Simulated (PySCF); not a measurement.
# Np⁶²⁺, Pu⁶³⁺: ionisation energies with spin-orbit coupling

Each state of these ions is computed at each level; their differences give the ionisation energy. How far do the methods differ?

Method: two-component X2C-1e, generalised determinants. Code: PySCF 2.14.0.

## 1. The system

```
Elements                                  : neptunium (Z = 93), plutonium (Z = 94)
Basis                                     : one for each species, given in its step
Hamiltonian                               : two-component X2C-1e, Gaussian nucleus, no Breit or QED terms; spin-orbit coupling, run by run: off; screened by Boettger's factors
Core shells frozen in the correlated runs : [Ne] (for Np⁶²⁺)
State 1                                   : Np⁶²⁺: [Ar] 3d10 4s2 4p1; 4p1/2 filled at m_j = +1/2
State 2                                   : Pu⁶³⁺: [Ar] 3d10 4s2 4p1; 4p1/2 filled at m_j = +1/2
Needed too, but not shown                 : Np⁶³⁺ [Ar] 3d10 4s2 (1S), Pu⁶⁴⁺ [Ar] 3d10 4s2 (1S)
Methods                                   : GHF, GMP2
```

The outer shells:

Np62+ [Ar] 3d10 4s2 4p1
```
[Ar] core
3d [↑↓][↑↓][↑↓][↑↓][↑↓]
4s [↑↓]
4p [↑ ][  ][  ]
```

Pu63+ [Ar] 3d10 4s2 4p1
```
[Ar] core
3d [↑↓][↑↓][↑↓][↑↓][↑↓]
4s [↑↓]
4p [↑ ][  ][  ]
```

All steps ran in one process of a driver on top of PySCF, which takes the settings above as its task.

The integrals over 126 functions and the set-up took 0.76 s of CPU time.

## 2. Np⁶²⁺

Basis: an uncontracted even-tempered set (16 s from 11 bohr⁻², ratio 2.8; 14 p from 15 bohr⁻², ratio 2.8; 8 d from 26 bohr⁻², ratio 2.8; 4 f from 59 bohr⁻², ratio 3).

**GHF (spin-free)**

What it wrote:

```text
cycle= 1 E= -25438.1602697614  delta_E= -2.54e+04  |FDS-SDF|= 0.0964
cycle= 2 E= -25438.1682466403  delta_E= -0.00798  |FDS-SDF|= 0.00802
cycle= 3 E= -25438.1683301921  delta_E= -8.36e-05  |FDS-SDF|= 0.000688
cycle= 4 E= -25438.1683431023  delta_E= -1.29e-05  |FDS-SDF|= 0.000315
cycle= 5 E= -25438.1683555664  delta_E= -1.25e-05  |FDS-SDF|= 0.000311
cycle= 6 E= -25438.1683698007  delta_E= -1.42e-05  |FDS-SDF|= 0.00031
cycle= 7 E= -25438.1694177288  delta_E= -0.00105  |FDS-SDF|= 0.0169
cycle= 8 E= -25438.1693727177  delta_E= 4.5e-05  |FDS-SDF|= 0.0178
cycle= 9 E= -25438.1694021384  delta_E= -2.94e-05  |FDS-SDF|= 0.0172
cycle= 10 E= -25438.1696289262  delta_E= -0.000227  |FDS-SDF|= 0.0119
cycle= 11 E= -25438.1698162567  delta_E= -0.000187  |FDS-SDF|= 0.00654
cycle= 12 E= -25438.1698884302  delta_E= -7.22e-05  |FDS-SDF|= 0.000365
cycle= 13 E= -25438.1698886603  delta_E= -2.3e-07  |FDS-SDF|= 2.58e-07
cycle= 14 E= -25438.1698886603  delta_E= -4.73e-11  |FDS-SDF|= 2.26e-06
```

CPU time 13 s on a shared host, the integrals not counted.

Occupied spinors (without spin-orbit coupling the j labels only name the start):

| spinor shell | electrons | mean energy (eV) | weight of the nominal j | rms radius (bohr) |
| --- | --- | --- | --- | --- |
| 1s1/2 | 2 | -123295.4 | 1.000 | 0.0150 |
| 2s1/2 | 2 | -26398.9 | 1.000 | 0.0607 |
| 2p1/2 | 2 | -22570.5 | 0.722 | 0.0577 |
| 2p3/2 | 4 | -22567.0 | 0.861 | 0.0577 |
| 3s1/2 | 2 | -9395.7 | 1.000 | 0.153 |
| 3p1/2 | 2 | -8311.2 | 0.748 | 0.158 |
| 3p3/2 | 4 | -8306.4 | 0.874 | 0.158 |
| 3d3/2 | 4 | -7398.1 | 0.794 | 0.143 |
| 3d5/2 | 6 | -7396.4 | 0.863 | 0.143 |
| 4s1/2 | 2 | -4553.0 | 1.000 | 0.317 |
| 4p1/2 | 1 | -4188.6 | 0.872 | 0.316 |

M_J = 1/2, ⟨J²⟩ = 1.135, ⟨L²⟩ = 2.001, ⟨S²⟩ = 0.750.

**GMP2 (spin-free)**

No log was kept for this step.

It used 5 s of CPU time after the integrals (shared host).

With 21 electrons correlated and 78 very high virtual spinors dropped, the MP2 correlation energy is -0.88560 hartree. Largest pairs: 3d3/2-3d5/2 -0.1993, 3d5/2-3d5/2 -0.1285, 3d5/2-3p3/2 -0.0653, 3d3/2-3d3/2 -0.0520, 3d5/2-4s1/2 -0.0499.

**GHF (screened spin-orbit)**

What it wrote:

```text
cycle= 1 E= -25533.8420064492  delta_E= -2.55e+04  |FDS-SDF|= 0.885
cycle= 2 E= -25533.8853997211  delta_E= -0.0434  |FDS-SDF|= 0.0176
cycle= 3 E= -25533.8855360657  delta_E= -0.000136  |FDS-SDF|= 0.00124
cycle= 4 E= -25533.8855373605  delta_E= -1.29e-06  |FDS-SDF|= 7.61e-05
cycle= 5 E= -25533.8855374002  delta_E= -3.97e-08  |FDS-SDF|= 5.96e-06
cycle= 6 E= -25533.8855374006  delta_E= -4.11e-10  |FDS-SDF|= 5.18e-07
```

CPU time 6.4 s on a shared host, the integrals not counted.

The outer occupied spinors:

| spinor shell | electrons | mean energy (eV) | weight of the nominal j | rms radius (bohr) |
| --- | --- | --- | --- | --- |
| 2p3/2 | 4 | -21506.4 | 1.000 | 0.0605 |
| 3s1/2 | 2 | -9385.1 | 1.000 | 0.154 |
| 3p1/2 | 2 | -9034.4 | 1.000 | 0.145 |
| 3p3/2 | 4 | -8040.7 | 1.000 | 0.163 |
| 3d3/2 | 4 | -7514.3 | 1.000 | 0.140 |
| 3d5/2 | 6 | -7311.2 | 1.000 | 0.145 |
| 4s1/2 | 2 | -4549.9 | 1.000 | 0.318 |
| 4p1/2 | 1 | -4431.7 | 1.000 | 0.304 |

M_J = 1/2, ⟨J²⟩ = 0.750, ⟨L²⟩ = 2.147, ⟨S²⟩ = 0.896.

**GMP2 (screened spin-orbit)**

The driver printed no log here.

CPU time 1.8 s on a shared host, the integrals not counted.

With 21 electrons correlated and 78 very high virtual spinors dropped, the MP2 correlation energy is -0.88820 hartree. Largest pairs: 3d3/2-3d5/2 -0.1881, 3d5/2-3d5/2 -0.1337, 3d5/2-3p3/2 -0.0678, 3d3/2-3d3/2 -0.0575, 3d5/2-4s1/2 -0.0500.

## 3. Pu⁶³⁺

Basis: an even-tempered Gaussian basis (15 s from 12 bohr⁻², ratio 2.8; 14 p from 15 bohr⁻², ratio 2.8; 8 d from 27 bohr⁻², ratio 2.8; 4 f from 61 bohr⁻², ratio 3).

**GHF (spin-free)**

What it wrote:

```text
cycle= 1 E= -26095.6151860105  delta_E= -2.61e+04  |FDS-SDF|= 0.101
cycle= 2 E= -26095.6231077209  delta_E= -0.00792  |FDS-SDF|= 0.00839
cycle= 3 E= -26095.6231855363  delta_E= -7.78e-05  |FDS-SDF|= 0.000673
cycle= 4 E= -26095.6231973880  delta_E= -1.19e-05  |FDS-SDF|= 0.000309
cycle= 5 E= -26095.6232088253  delta_E= -1.14e-05  |FDS-SDF|= 0.000306
cycle= 6 E= -26095.6232215568  delta_E= -1.27e-05  |FDS-SDF|= 0.000305
cycle= 7 E= -26095.6242239014  delta_E= -0.001  |FDS-SDF|= 0.0173
cycle= 8 E= -26095.6241920967  delta_E= 3.18e-05  |FDS-SDF|= 0.018
cycle= 9 E= -26095.6242236554  delta_E= -3.16e-05  |FDS-SDF|= 0.0173
cycle= 10 E= -26095.6244578178  delta_E= -0.000234  |FDS-SDF|= 0.0114
cycle= 11 E= -26095.6246295154  delta_E= -0.000172  |FDS-SDF|= 0.00616
cycle= 12 E= -26095.6246913497  delta_E= -6.18e-05  |FDS-SDF|= 0.000514
cycle= 13 E= -26095.6246917829  delta_E= -4.33e-07  |FDS-SDF|= 4.36e-07
cycle= 14 E= -26095.6246917830  delta_E= -6.55e-11  |FDS-SDF|= 2.26e-06
```

It used 12 s of CPU time after the integrals (shared host).

Occupied spinors (without spin-orbit coupling the j labels only name the start):

| spinor shell | electrons | mean energy (eV) | weight of the nominal j | rms radius (bohr) |
| --- | --- | --- | --- | --- |
| 1s1/2 | 2 | -126553.1 | 1.000 | 0.0148 |
| 2s1/2 | 2 | -27193.2 | 1.000 | 0.0597 |
| 2p1/2 | 2 | -23177.0 | 0.722 | 0.0569 |
| 2p3/2 | 4 | -23173.4 | 0.861 | 0.0569 |
| 3s1/2 | 2 | -9690.9 | 1.000 | 0.151 |
| 3p1/2 | 2 | -8556.4 | 0.748 | 0.155 |
| 3p3/2 | 4 | -8551.6 | 0.874 | 0.156 |
| 3d3/2 | 4 | -7616.1 | 0.794 | 0.141 |
| 3d5/2 | 6 | -7614.5 | 0.863 | 0.141 |
| 4s1/2 | 2 | -4706.8 | 1.000 | 0.311 |
| 4p1/2 | 1 | -4315.4 | 0.871 | 0.314 |

M_J = 1/2, ⟨J²⟩ = 1.137, ⟨L²⟩ = 2.001, ⟨S²⟩ = 0.750.

**GMP2 (spin-free)**

The driver printed no log here.

It used 4.9 s of CPU time after the integrals (shared host).

With 21 electrons correlated and 76 very high virtual spinors dropped, the MP2 correlation energy is -0.88573 hartree. Largest pairs: 3d3/2-3d5/2 -0.1996, 3d5/2-3d5/2 -0.1287, 3d5/2-3p3/2 -0.0654, 3d3/2-3d3/2 -0.0521, 3d5/2-4s1/2 -0.0499.

**GHF (screened spin-orbit)**

What it wrote:

```text
cycle= 1 E= -26198.6677271828  delta_E= -2.62e+04  |FDS-SDF|= 0.929
cycle= 2 E= -26198.7132991710  delta_E= -0.0456  |FDS-SDF|= 0.0184
cycle= 3 E= -26198.7134319183  delta_E= -0.000133  |FDS-SDF|= 0.00131
cycle= 4 E= -26198.7134330994  delta_E= -1.18e-06  |FDS-SDF|= 7.16e-05
cycle= 5 E= -26198.7134331325  delta_E= -3.32e-08  |FDS-SDF|= 5.54e-06
cycle= 6 E= -26198.7134331329  delta_E= -3.17e-10  |FDS-SDF|= 4.54e-07
```

CPU time 6.1 s on a shared host, the integrals not counted.

The outer occupied spinors:

| spinor shell | electrons | mean energy (eV) | weight of the nominal j | rms radius (bohr) |
| --- | --- | --- | --- | --- |
| 2p3/2 | 4 | -22061.4 | 1.000 | 0.0597 |
| 3s1/2 | 2 | -9679.4 | 1.000 | 0.151 |
| 3p1/2 | 2 | -9323.1 | 1.000 | 0.143 |
| 3p3/2 | 4 | -8271.7 | 1.000 | 0.161 |
| 3d3/2 | 4 | -7738.1 | 1.000 | 0.138 |
| 3d5/2 | 6 | -7524.5 | 1.000 | 0.143 |
| 4s1/2 | 2 | -4703.4 | 1.000 | 0.311 |
| 4p1/2 | 1 | -4572.9 | 1.000 | 0.300 |

M_J = 1/2, ⟨J²⟩ = 0.750, ⟨L²⟩ = 2.155, ⟨S²⟩ = 0.904.

**GMP2 (screened spin-orbit)**

This step left no log, only its results.

CPU time 1.7 s on a shared host, the integrals not counted.

With 21 electrons correlated and 76 very high virtual spinors dropped, the MP2 correlation energy is -0.88902 hartree. Largest pairs: 3d3/2-3d5/2 -0.1883, 3d5/2-3d5/2 -0.1338, 3d5/2-3p3/2 -0.0679, 3d3/2-3d3/2 -0.0575, 3d5/2-4s1/2 -0.0500.

## 4. The energy differences

Ionisation energy: Np⁶²⁺ [Ar] 3d10 4s2 4p1 [4p1/2^1, M_J = 1/2] → Np⁶³⁺ [Ar] 3d10 4s2.

| method | value (eV) | less the reference (eV) |
| --- | --- | --- |
| GHF (spin-free) | 4188.1 | -252.9 |
| GMP2 (spin-free) | 4188.9 | -252.1 |
| GHF (screened spin-orbit) | 4431.1 | -9.9 |
| GMP2 (screened spin-orbit) | 4431.7 | -9.3 |

Reference: 4441 ± 15 eV (theoretical estimate listed by NIST; NIST Atomic Spectra Database, ionization energies). For this ion Breit and QED terms and the two-electron picture change, all absent here, are large against electron correlation. The spin-free rows have the spin-orbit operator switched off.

Ionisation energy: Pu⁶³⁺ [Ar] 3d10 4s2 4p1 [4p1/2^1, M_J = 1/2] → Pu⁶⁴⁺ [Ar] 3d10 4s2.

| method | value (eV) | less the reference (eV) |
| --- | --- | --- |
| GHF (spin-free) | 4314.9 | -270.1 |
| GMP2 (spin-free) | 4315.7 | -269.3 |
| GHF (screened spin-orbit) | 4572.3 | -12.7 |
| GMP2 (screened spin-orbit) | 4572.9 | -12.1 |

Reference: 4585 ± 19 eV (theoretical estimate listed by NIST; NIST Atomic Spectra Database, ionization energies). For this ion Breit and QED terms and the two-electron picture change, all absent here, are large against electron correlation. The spin-free rows have the spin-orbit operator switched off.

The differences also use runs on Np⁶³⁺ [Ar] 3d10 4s2 (1S), Pu⁶⁴⁺ [Ar] 3d10 4s2 (1S), which are not shown here.

## 5. Results

```
                quantity                                                                              value
ionisation energy, Np⁶²⁺  GHF (spin-free) 4188.1, GMP2 (screened spin-orbit) 4431.7 eV; reference 4441 ± 15
ionisation energy, Pu⁶³⁺  GHF (spin-free) 4314.9, GMP2 (screened spin-orbit) 4572.9 eV; reference 4585 ± 19
```

What this shows: For the first difference the methods span 243.59 eV, from GHF (spin-free) (4188.1) to GMP2 (screened spin-orbit) (4431.7). The reference is uncertain or not like for like (spin-orbit coupling or other relativistic terms), so no ranking of close methods is drawn. Spin-orbit coupling moves the first difference by +242.731 eV at GMP2. All values hold for this basis alone; no basis-set limit was taken.
